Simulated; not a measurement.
# FeNi: biaxial against axial strain

This session takes FeNi and sets out to strain the cell in the xy plane and along z independently.

Method: DFT PBEsol, scalar-relativistic, plane waves, PAW.

**1. The structure to begin with**

The structure is tetragonal, space group P4/mmm (No. 123). Conventional cell: a = 2.533 Å, b = 2.533 Å, c = 3.582 Å, α = 90.00°, β = 90.00°, γ = 90.00°. Around Fe (site symmetry 4/mmm) lie 8 Ni at 2.53 Å and 4 Fe at 2.53 Å. Around Ni (site symmetry 4/mmm) lie 8 Fe at 2.53 Å and 4 Ni at 2.53 Å.

Structure file:

```cif
data_structure
_symmetry_space_group_name_H-M 'P4/mmm'
_symmetry_Int_Tables_number 123
_cell_length_a 2.5330
_cell_length_b 2.5330
_cell_length_c 3.5820
_cell_angle_alpha 90.000
_cell_angle_beta 90.000
_cell_angle_gamma 90.000
_cell_volume 22.98
loop_
_atom_site_label
_atom_site_type_symbol
_atom_site_symmetry_multiplicity
_atom_site_Wyckoff_symbol
_atom_site_fract_x
_atom_site_fract_y
_atom_site_fract_z
_atom_site_occupancy
Fe1 Fe 1 a 0.00000 0.00000 0.00000 1
Ni1 Ni 1 d 0.50000 0.50000 0.50000 1
```

No relaxation comes first: the listed cell is the starting point.

**2. The undisturbed cell**

input.yaml reads:

```yaml
crystal:
  lattice:
    - [2.533, 0.0, 0.0]
    - [0.0, 2.533, 0.0]
    - [0.0, 0.0, 3.582]
  atoms:
    - { symbol: Fe, position: [0.0, 0.0, 0.0], spin: 2.97 }
    - { symbol: Ni, position: [0.5, 0.5, 0.5], spin: 0.78 }
basis:
  ecutwfc: 420
kpoints:
  mp_grid: { grid: [18, 18, 14] }
hamiltonian:
  xc: pbesol
scf:
  occupations: { method: gaussian, width: 0.15 }
output:
  forces: true
  stress: true
  eigenvalues: true
  populations: true
magnetization:
  spin_polarized: true
```

The run is started by

```console
$ dft run input.yaml --threads 1 --pin off --max-ram 2560MiB --backend cpu --events-out ev --progress --plain --runs-dir out
```

What it wrote (excerpt; [...] marks lines left out):

```text
Warning: RAYON_NUM_THREADS=1 ignored (pool sized by the plan → 1); use --threads N
[...]
Pseudopotentials: kind: paw
Pseudopotential: Fe, paw, valence charge 16, recommended cutoff 420 eV (normal), Fe.paw
Pseudopotential: Ni, paw, valence charge 18, recommended cutoff 420 eV (normal), Ni.paw
Functional definition: PBEsol
[...]
Crystal: 2 atoms, lattice volume = 22.982 Å³
Basis set: ecut = 420 eV, 451 PW (Γ), exchange–correlation on 36×36×48 points (8 copies of the dense FFT grid, shifted against one another)
Bands: 23, of which v1, the nominal top of the filled ones, is band 17 counted from 1 (16 counted from 0)
Symmetry: 16 space group operations
Space group: P4/mmm (ITA 123), of the structure as read, at distance tolerance 2.8e-5 Å
Magnetic group: BNS 123.339 (UNI 999), of the structure as read, at distance tolerance 2.8e-5 Å
k-points: 440 of 4536
[...]
Starting moments: Σ|m| = 3.75 μB on 2 of 2 sites
[...]
SCF iter   1: F=—  HF=-10253.382229 eV  |F-HF|=—  |Δ(HF+E_count)|=         —  Δρ=7.40e-2 (↑6.03e-2 ↓7.40e-2)  dr2=2.15e0  dr2_m=1.79e-1  M=3.282 μB ∫|m|=3.409 μB  β_m=0.30  ethr=3.10e-3  ⟨swp⟩=4.7  Hψ=72764  notcnv=0
[...]
SCF iter  13: F=-10253.882960 eV  HF=-10253.882960 eV  |F-HF|=3.77e-9  |Δ(HF+E_count)|=  5.64e-10  Δρ=3.15e-6 (↑1.15e-6 ↓3.15e-6)  dr2=3.91e-9  dr2_m=2.24e-10  M=3.285 μB ∫|m|=3.551 μB  ethr=3.93e-12  ⟨swp⟩=4.7  Hψ=66687  notcnv=0
[...]
SCF converged after 13 iterations
Magnetization: 3.2848 μB (18.6424 up, 15.3576 down)
Absolute magnetization: 3.5516 μB (∫|ρ↑−ρ↓|, with the PAW one-centre terms)
Spin contamination: 0.0776 ħ² per cell (⟨S²⟩ above its minimum at these occupations)
Per-site moments (μB) at R_I (Å): [(2.673817137163608, 1.0448329015251077), (0.686682664619307, 1.0448329015251077)]
Free energy (F): -10253.882960 eV
[...]
E sigma→0 (E₀):  -10253.875500 eV
Entropy (-TS):   -0.014920 eV (-7.460 meV/atom)
Fermi energy:    17.635443 eV
[...]
--- Forces (eV/Å), atoms counted from 1 ---
  atom   1  Fe    -0.00000000     0.00000000     0.00000000
  atom   2  Ni     0.00000000    -0.00000000    -0.00000000
[...]
--- Stress (GPa, compression-positive) ---
      -12.098068      -0.000000       0.000000
       -0.000000     -12.098068      -0.000000
        0.000000      -0.000000     -11.272607
  P = ⅓ Tr σ = -11.8229 GPa (-118.229 kbar)
--- Band table (eV; the first three rows and the last of 880) ---
  k-point 0 ↑: bands = ["-85.7639", "-70.5473", "-46.3027", "-46.2266", "-46.2266", "-36.8326", "-36.5423", "-36.5423", "8.7632", "12.6113", "13.2613", "15.0924", "15.0924", "15.1151", "16.0855", "16.2012", "16.9578", "17.1739", "17.1739", "19.8685", "26.6306", "31.7698", "31.7698"]
[...]
--- Löwdin populations: 2 sites ---
  site symbol       q [e]    m [muB]
     0     Fe     15.7664     2.7237
     1     Ni     17.7739     0.6733
  spilling = 0.013523 (of n_electrons = 34.000000)
```

It took 40 s on 1 thread of Arm Neoverse V2, shared host; peak memory 0.62 GiB.

By site:

| atom | moment in the atom's sphere (μB) | Löwdin electrons |
| --- | --- | --- |
| Fe1 | 2.67 | 15.77 |
| Ni2 | 0.69 | 17.77 |

The Löwdin counts miss 0.46 of the 34 electrons, which the atomic orbitals do not span, so they are no charges.

The reference gives a free energy of -10253.8830 eV, pressure -11.82 GPa, largest force 0.000 eV/Å and gap on the mesh none (metal).

**3. Setting up biaxial against axial strain**

The cell is strained by p along both x and y and by q along z, with fractional coordinates fixed.

**4. At p = -0.050, q = -0.050**

Edit input.yaml of step 2 so:

```diff
@@ -2,5 +2,5 @@
   lattice:
-    - [2.533, 0.0, 0.0]
-    - [0.0, 2.533, 0.0]
-    - [0.0, 0.0, 3.582]
+    - [2.40635, 0.0, 0.0]
+    - [0.0, 2.40635, 0.0]
+    - [0.0, 0.0, 3.4029]
   atoms:
```

The run is started by

```console
$ dft run input.yaml --threads 1 --pin off --max-ram 2560MiB --backend cpu --events-out ev --progress --plain --runs-dir out
```

What it wrote (excerpt; [...] marks lines left out):

```text
Warning: RAYON_NUM_THREADS=1 ignored (pool sized by the plan → 1); use --threads N
[...]
[... 4 set-up lines as earlier in the session ...]
[...]
Crystal: 2 atoms, lattice volume = 19.705 Å³
Basis set: ecut = 420 eV, 371 PW (Γ), exchange–correlation on 36×36×48 points (8 copies of the dense FFT grid, shifted against one another)
Bands: 23, of which v1, the nominal top of the filled ones, is band 17 counted from 1 (16 counted from 0)
[... 1 set-up line as earlier in the session ...]
Space group: P4/mmm (ITA 123), of the structure as read, at distance tolerance 2.7e-5 Å
Magnetic group: BNS 123.339 (UNI 999), of the structure as read, at distance tolerance 2.7e-5 Å
k-points: 440 of 4536
[...]
Starting moments: Σ|m| = 3.75 μB on 2 of 2 sites
[...]
Absolute magnetization: 3.1804 μB (∫|ρ↑−ρ↓|, with the PAW one-centre terms)
Spin contamination: 0.0517 ħ² per cell (⟨S²⟩ above its minimum at these occupations)
Per-site moments (μB) at R_I (Å): [(2.3420030607337585, 0.9925912564488523), (0.6860738693935602, 0.9925912564488523)]
Free energy (F): -10253.817184 eV
[...]
E sigma→0 (E₀):  -10253.810095 eV
Entropy (-TS):   -0.014178 eV (-7.089 meV/atom)
Fermi energy:    21.235410 eV
[...]
--- Forces (eV/Å), atoms counted from 1 ---
  atom   1  Fe    -0.00000000     0.00000000     0.00000000
  atom   2  Ni     0.00000000     0.00000000     0.00000000
[...]
--- Stress (GPa, compression-positive) ---
       21.831248       0.000000       0.000000
        0.000000      21.831248       0.000000
        0.000000       0.000000      25.948478
  P = ⅓ Tr σ = 23.2037 GPa (232.037 kbar)
--- Band table (eV; the first three rows and the last of 880) ---
[... band rows left out ...]
[...]
--- Löwdin populations: 2 sites ---
  site symbol       q [e]    m [muB]
     0     Fe     15.8285     2.4000
     1     Ni     17.7349     0.6691
  spilling = 0.012842 (of n_electrons = 34.000000)
```

Run time: 37 s. Hardware: 1 thread of Arm Neoverse V2, shared host; peak memory 0.59 GiB.

Site by site:

| atom | moment in the atom's sphere (μB) | Löwdin electrons |
| --- | --- | --- |
| Fe1 | 2.34 | 15.83 |
| Ni2 | 0.69 | 17.73 |

The Löwdin counts miss 0.44 of the 34 electrons, which the atomic orbitals do not span, so they are no charges.

**5. p = -0.050, q = 0.000**

Edit input.yaml of step 4 so:

```diff
@@ -4,3 +4,3 @@
     - [0.0, 2.40635, 0.0]
-    - [0.0, 0.0, 3.4029]
+    - [0.0, 0.0, 3.582]
   atoms:
```

The run is started by

```console
$ dft run input.yaml --threads 1 --pin off --max-ram 2560MiB --backend cpu --events-out ev --progress --plain --runs-dir out
```

What it wrote (excerpt; [...] marks lines left out):

```text
[...]
SCF converged after 11 iterations
Magnetization: 3.0206 μB (18.5103 up, 15.4897 down)
Absolute magnetization: 3.2448 μB (∫|ρ↑−ρ↓|, with the PAW one-centre terms)
Spin contamination: 0.0613 ħ² per cell (⟨S²⟩ above its minimum at these occupations)
Per-site moments (μB) at R_I (Å): [(2.4119104948908805, 0.9926193750000001), (0.663046554473208, 0.9926193750000001)]
Free energy (F): -10253.910051 eV
[...]
E sigma→0 (E₀):  -10253.902993 eV
Entropy (-TS):   -0.014114 eV (-7.057 meV/atom)
Fermi energy:    19.921708 eV
[...]
--- Forces (eV/Å), atoms counted from 1 ---
  atom   1  Fe    -0.00000000     0.00000000     0.00000000
  atom   2  Ni     0.00000000    -0.00000000    -0.00000000
[...]
--- Stress (GPa, compression-positive) ---
       10.400780      -0.000000       0.000000
       -0.000000      10.400780      -0.000000
        0.000000      -0.000000       3.677096
  P = ⅓ Tr σ = 8.1596 GPa (81.596 kbar)
--- Band table (eV; the first three rows and the last of 880) ---
  k-point 0 ↑: bands = ["-83.5893", "-68.1249", "-44.1564", "-44.0052", "-44.0052", "-34.4017", "-34.0559", "-34.0559", "10.4814", "14.3908", "15.1859", "17.0670", "17.4020", "17.4020", "18.2440", "18.7631", "19.4827", "19.6964", "19.6964", "21.5688", "29.1385", "36.0052", "36.0052"]
[...]
--- Löwdin populations: 2 sites ---
  site symbol       q [e]    m [muB]
     0     Fe     15.8067     2.4708
     1     Ni     17.7490     0.6449
  spilling = 0.013067 (of n_electrons = 34.000000)
```

Run time: 37 s. Hardware: 1 thread of Arm Neoverse V2, shared host; peak memory 0.6 GiB.

**6. Point p = -0.050, q = 0.050**

Edit input.yaml of step 5 so:

```diff
@@ -4,3 +4,3 @@
     - [0.0, 2.40635, 0.0]
-    - [0.0, 0.0, 3.582]
+    - [0.0, 0.0, 3.7611]
   atoms:
```

The run is started by

```console
$ dft run input.yaml --threads 1 --pin off --max-ram 2560MiB --backend cpu --events-out ev --progress --plain --runs-dir out
```

What it wrote (excerpt; [...] marks lines left out):

```text
[...]
SCF converged after 12 iterations
Magnetization: 3.0519 μB (18.5259 up, 15.4741 down)
Absolute magnetization: 3.2996 μB (∫|ρ↑−ρ↓|, with the PAW one-centre terms)
Spin contamination: 0.0716 ħ² per cell (⟨S²⟩ above its minimum at these occupations)
Per-site moments (μB) at R_I (Å): [(2.4705733924981543, 0.9926193750000001), (0.6440870764082126, 0.9926193750000001)]
Free energy (F): -10253.876476 eV
[...]
E sigma→0 (E₀):  -10253.868251 eV
Entropy (-TS):   -0.016449 eV (-8.224 meV/atom)
Fermi energy:    18.740343 eV
[...]
--- Forces (eV/Å), atoms counted from 1 ---
  atom   1  Fe    -0.00000000    -0.00000000     0.00000000
  atom   2  Ni     0.00000000     0.00000000     0.00000000
[...]
--- Stress (GPa, compression-positive) ---
        2.470069       0.000000       0.000000
        0.000000       2.470069       0.000000
        0.000000       0.000000     -13.121001
  P = ⅓ Tr σ = -2.7270 GPa (-27.270 kbar)
--- Band table (eV; the first three rows and the last of 880) ---
  k-point 0 ↑: bands = ["-84.5974", "-69.3110", "-45.1745", "-45.0057", "-45.0057", "-35.5816", "-35.2389", "-35.2389", "9.6460", "13.5049", "14.3076", "15.8381", "16.4896", "16.4896", "16.9197", "17.7869", "18.3105", "18.4438", "18.4438", "19.6975", "26.7055", "35.1828", "35.1828"]
[...]
--- Löwdin populations: 2 sites ---
  site symbol       q [e]    m [muB]
     0     Fe     15.7889     2.5307
     1     Ni     17.7597     0.6245
  spilling = 0.013275 (of n_electrons = 34.000000)
```

It took 40 s on 1 thread of Arm Neoverse V2, shared host; peak memory 0.61 GiB.

**7. p = 0.000, q = -0.050**

Edit input.yaml of step 6 so:

```diff
@@ -2,5 +2,5 @@
   lattice:
-    - [2.40635, 0.0, 0.0]
-    - [0.0, 2.40635, 0.0]
-    - [0.0, 0.0, 3.7611]
+    - [2.533, 0.0, 0.0]
+    - [0.0, 2.533, 0.0]
+    - [0.0, 0.0, 3.4029]
   atoms:
```

The run is started by

```console
$ dft run input.yaml --threads 1 --pin off --max-ram 2560MiB --backend cpu --events-out ev --progress --plain --runs-dir out
```

What it wrote (excerpt; [...] marks lines left out):

```text
Warning: RAYON_NUM_THREADS=1 ignored (pool sized by the plan → 1); use --threads N
[...]
[... 4 set-up lines as earlier in the session ...]
[...]
Crystal: 2 atoms, lattice volume = 21.833 Å³
Basis set: ecut = 420 eV, 419 PW (Γ), exchange–correlation on 36×36×48 points (8 copies of the dense FFT grid, shifted against one another)
Bands: 23, of which v1, the nominal top of the filled ones, is band 17 counted from 1 (16 counted from 0)
[... 2 set-up lines as earlier in the session ...]
Magnetic group: BNS 123.339 (UNI 999), of the structure as read, at distance tolerance 2.8e-5 Å
k-points: 440 of 4536
[...]
Starting moments: Σ|m| = 3.75 μB on 2 of 2 sites
[...]
Absolute magnetization: 3.4973 μB (∫|ρ↑−ρ↓|, with the PAW one-centre terms)
Spin contamination: 0.0669 ħ² per cell (⟨S²⟩ above its minimum at these occupations)
Per-site moments (μB) at R_I (Å): [(2.6020651458533, 1.019048385759548), (0.7203915834589073, 1.019048385759548)]
Free energy (F): -10253.912948 eV
[...]
E sigma→0 (E₀):  -10253.905364 eV
Entropy (-TS):   -0.015168 eV (-7.584 meV/atom)
Fermi energy:    18.822661 eV
[...]
--- Forces (eV/Å), atoms counted from 1 ---
  atom   1  Fe    -0.00000000     0.00000000     0.00000000
  atom   2  Ni     0.00000000     0.00000000     0.00000000
[...]
--- Stress (GPa, compression-positive) ---
       -4.822229       0.000000       0.000000
        0.000000      -4.822229       0.000000
        0.000000       0.000000       3.554071
  P = ⅓ Tr σ = -2.0301 GPa (-20.301 kbar)
--- Band table (eV; the first three rows and the last of 880) ---
[... band rows left out ...]
[...]
--- Löwdin populations: 2 sites ---
  site symbol       q [e]    m [muB]
     0     Fe     15.7858     2.6619
     1     Ni     17.7603     0.7020
  spilling = 0.013349 (of n_electrons = 34.000000)
```

It took 38 s on 1 thread of Arm Neoverse V2, shared host; peak memory 0.61 GiB.

**8. At p = 0.000, q = 0.050**

Edit input.yaml of step 7 so:

```diff
@@ -4,3 +4,3 @@
     - [0.0, 2.533, 0.0]
-    - [0.0, 0.0, 3.4029]
+    - [0.0, 0.0, 3.7611]
   atoms:
```

The run is started by

```console
$ dft run input.yaml --threads 1 --pin off --max-ram 2560MiB --backend cpu --events-out ev --progress --plain --runs-dir out
```

What it wrote (excerpt; [...] marks lines left out):

```text
[...]
SCF converged after 11 iterations
Magnetization: 3.3119 μB (18.6560 up, 15.3440 down)
Absolute magnetization: 3.6039 μB (∫|ρ↑−ρ↓|, with the PAW one-centre terms)
Spin contamination: 0.0887 ħ² per cell (⟨S²⟩ above its minimum at these occupations)
Per-site moments (μB) at R_I (Å): [(2.7323312638451336, 1.0448625), (0.6654746712942429, 1.0448625)]
Free energy (F): -10253.759495 eV
[...]
E sigma→0 (E₀):  -10253.752029 eV
Entropy (-TS):   -0.014932 eV (-7.466 meV/atom)
Fermi energy:    16.566582 eV
[...]
--- Forces (eV/Å), atoms counted from 1 ---
  atom   1  Fe    -0.00000000     0.00000000     0.00000000
  atom   2  Ni     0.00000000     0.00000000     0.00000000
[...]
--- Stress (GPa, compression-positive) ---
      -16.663608       0.000000       0.000000
        0.000000     -16.663608       0.000000
        0.000000       0.000000     -22.618108
  P = ⅓ Tr σ = -18.6484 GPa (-186.484 kbar)
--- Band table (eV; the first three rows and the last of 880) ---
  k-point 0 ↑: bands = ["-86.6674", "-71.6388", "-47.2306", "-47.1172", "-47.1172", "-37.9265", "-37.6278", "-37.6278", "8.0255", "11.7855", "12.4586", "14.0095", "14.2313", "14.2313", "14.9046", "15.2872", "15.9306", "16.0533", "16.0533", "18.0943", "24.3341", "31.0459", "31.0459"]
[...]
--- Löwdin populations: 2 sites ---
  site symbol       q [e]    m [muB]
     0     Fe     15.7492     2.7819
     1     Ni     17.7857     0.6505
  spilling = 0.013681 (of n_electrons = 34.000000)
```

Wall time 40 s (1 thread of Arm Neoverse V2, shared host); peak memory 0.64 GiB.

**9. Point p = 0.050, q = -0.050**

Edit input.yaml of step 8 so:

```diff
@@ -2,5 +2,5 @@
   lattice:
-    - [2.533, 0.0, 0.0]
-    - [0.0, 2.533, 0.0]
-    - [0.0, 0.0, 3.7611]
+    - [2.65965, 0.0, 0.0]
+    - [0.0, 2.65965, 0.0]
+    - [0.0, 0.0, 3.4029]
   atoms:
```

The run is started by

```console
$ dft run input.yaml --threads 1 --pin off --max-ram 2560MiB --backend cpu --events-out ev --progress --plain --runs-dir out
```

What it wrote (excerpt; [...] marks lines left out):

```text
Warning: RAYON_NUM_THREADS=1 ignored (pool sized by the plan → 1); use --threads N
[...]
[... 4 set-up lines as earlier in the session ...]
[...]
Crystal: 2 atoms, lattice volume = 24.071 Å³
Basis set: ecut = 420 eV, 471 PW (Γ), exchange–correlation on 36×36×48 points (8 copies of the dense FFT grid, shifted against one another)
Bands: 23, of which v1, the nominal top of the filled ones, is band 17 counted from 1 (16 counted from 0)
[... 1 set-up line as earlier in the session ...]
Space group: P4/mmm (ITA 123), of the structure as read, at distance tolerance 2.9e-5 Å
Magnetic group: BNS 123.339 (UNI 999), of the structure as read, at distance tolerance 2.9e-5 Å
k-points: 440 of 4536
[...]
Starting moments: Σ|m| = 3.75 μB on 2 of 2 sites
[...]
Absolute magnetization: 3.7159 μB (∫|ρ↑−ρ↓|, with the PAW one-centre terms)
Spin contamination: 0.0784 ħ² per cell (⟨S²⟩ above its minimum at these occupations)
Per-site moments (μB) at R_I (Å): [(2.7667740072878972, 1.0461410835873601), (0.7621557325877565, 1.0461410835873601)]
Free energy (F): -10253.726360 eV
[...]
E sigma→0 (E₀):  -10253.716189 eV
Entropy (-TS):   -0.020343 eV (-10.171 meV/atom)
Fermi energy:    16.789923 eV
[...]
--- Forces (eV/Å), atoms counted from 1 ---
  atom   1  Fe    -0.00000000    -0.00000000     0.00000000
  atom   2  Ni    -0.00000000    -0.00000000     0.00000000
[...]
--- Stress (GPa, compression-positive) ---
      -20.291323       0.000000       0.000000
        0.000000     -20.291323       0.000000
        0.000000       0.000000     -10.959475
  P = ⅓ Tr σ = -17.1807 GPa (-171.807 kbar)
--- Band table (eV; the first three rows and the last of 880) ---
[... band rows left out ...]
[...]
--- Löwdin populations: 2 sites ---
  site symbol       q [e]    m [muB]
     0     Fe     15.7445     2.8232
     1     Ni     17.7870     0.7466
  spilling = 0.013780 (of n_electrons = 34.000000)
```

Wall time 40 s (1 thread of Arm Neoverse V2, shared host); peak memory 0.64 GiB.

**10. Point p = 0.050, q = 0.000**

Edit input.yaml of step 9 so:

```diff
@@ -4,3 +4,3 @@
     - [0.0, 2.65965, 0.0]
-    - [0.0, 0.0, 3.4029]
+    - [0.0, 0.0, 3.582]
   atoms:
```

The run is started by

```console
$ dft run input.yaml --threads 1 --pin off --max-ram 2560MiB --backend cpu --events-out ev --progress --plain --runs-dir out
```

What it wrote (excerpt; [...] marks lines left out):

```text
Warning: RAYON_NUM_THREADS=1 ignored (pool sized by the plan → 1); use --threads N
[...]
[... 4 set-up lines as earlier in the session ...]
[...]
Crystal: 2 atoms, lattice volume = 25.338 Å³
Basis set: ecut = 420 eV, 503 PW (Γ), exchange–correlation on 36×36×48 points (8 copies of the dense FFT grid, shifted against one another)
Bands: 23, of which v1, the nominal top of the filled ones, is band 17 counted from 1 (16 counted from 0)
[... 2 set-up lines as earlier in the session ...]
Magnetic group: BNS 123.339 (UNI 999), of the structure as read, at distance tolerance 2.9e-5 Å
k-points: 440 of 4536
[...]
Starting moments: Σ|m| = 3.75 μB on 2 of 2 sites
[...]
Absolute magnetization: 3.7705 μB (∫|ρ↑−ρ↓|, with the PAW one-centre terms)
Spin contamination: 0.0898 ħ² per cell (⟨S²⟩ above its minimum at these occupations)
Per-site moments (μB) at R_I (Å): [(2.832303629283977, 1.0712737028227521), (0.731948514817362, 1.0712737028227521)]
Free energy (F): -10253.601028 eV
[...]
E sigma→0 (E₀):  -10253.591853 eV
Entropy (-TS):   -0.018350 eV (-9.175 meV/atom)
Fermi energy:    15.700948 eV
[...]
--- Forces (eV/Å), atoms counted from 1 ---
  atom   1  Fe    -0.00000000     0.00000000     0.00000000
  atom   2  Ni     0.00000000     0.00000000     0.00000000
[...]
--- Stress (GPa, compression-positive) ---
      -24.782784       0.000000       0.000000
        0.000000     -24.782784       0.000000
        0.000000       0.000000     -20.396870
  P = ⅓ Tr σ = -23.3208 GPa (-233.208 kbar)
--- Band table (eV; the first three rows and the last of 880) ---
[... band rows left out ...]
[...]
--- Löwdin populations: 2 sites ---
  site symbol       q [e]    m [muB]
     0     Fe     15.7294     2.8792
     1     Ni     17.7981     0.7200
  spilling = 0.013898 (of n_electrons = 34.000000)
```

Run time: 39 s. Hardware: 1 thread of Arm Neoverse V2, shared host; peak memory 0.65 GiB.

**11. Point p = 0.050, q = 0.050**

Edit input.yaml of step 10 so:

```diff
@@ -4,3 +4,3 @@
     - [0.0, 2.65965, 0.0]
-    - [0.0, 0.0, 3.582]
+    - [0.0, 0.0, 3.7611]
   atoms:
```

The run is started by

```console
$ dft run input.yaml --threads 1 --pin off --max-ram 2560MiB --backend cpu --events-out ev --progress --plain --runs-dir out
```

What it wrote (excerpt; [...] marks lines left out):

```text
[...]
SCF converged after 12 iterations
Magnetization: 3.4925 μB (18.7463 up, 15.2537 down)
Absolute magnetization: 3.8170 μB (∫|ρ↑−ρ↓|, with the PAW one-centre terms)
Spin contamination: 0.1013 ħ² per cell (⟨S²⟩ above its minimum at these occupations)
Per-site moments (μB) at R_I (Å): [(2.89102883973971, 1.097074546601363), (0.7034298547362158, 1.097074546601363)]
Free energy (F): -10253.409356 eV
[...]
E sigma→0 (E₀):  -10253.400105 eV
Entropy (-TS):   -0.018502 eV (-9.251 meV/atom)
Fermi energy:    14.721432 eV
[...]
--- Forces (eV/Å), atoms counted from 1 ---
  atom   1  Fe    -0.00000000     0.00000000     0.00000000
  atom   2  Ni     0.00000000    -0.00000000    -0.00000000
[...]
--- Stress (GPa, compression-positive) ---
      -27.265554      -0.000000       0.000000
       -0.000000     -27.265554      -0.000000
        0.000000      -0.000000     -27.699619
  P = ⅓ Tr σ = -27.4102 GPa (-274.102 kbar)
--- Band table (eV; the first three rows and the last of 880) ---
  k-point 0 ↑: bands = ["-88.4609", "-73.6596", "-49.0009", "-48.9431", "-48.9431", "-39.9390", "-39.6916", "-39.6916", "6.6633", "10.2909", "10.8310", "12.2917", "12.2917", "12.3844", "13.1019", "13.1222", "13.9139", "14.0077", "14.0077", "16.7479", "22.3372", "27.4874", "27.4874"]
[...]
--- Löwdin populations: 2 sites ---
  site symbol       q [e]    m [muB]
     0     Fe     15.7155     2.9298
     1     Ni     17.8087     0.6963
  spilling = 0.013994 (of n_electrons = 34.000000)
```

It took 44 s on 1 thread of Arm Neoverse V2, shared host; peak memory 0.66 GiB.

[end of part 1 of 2]
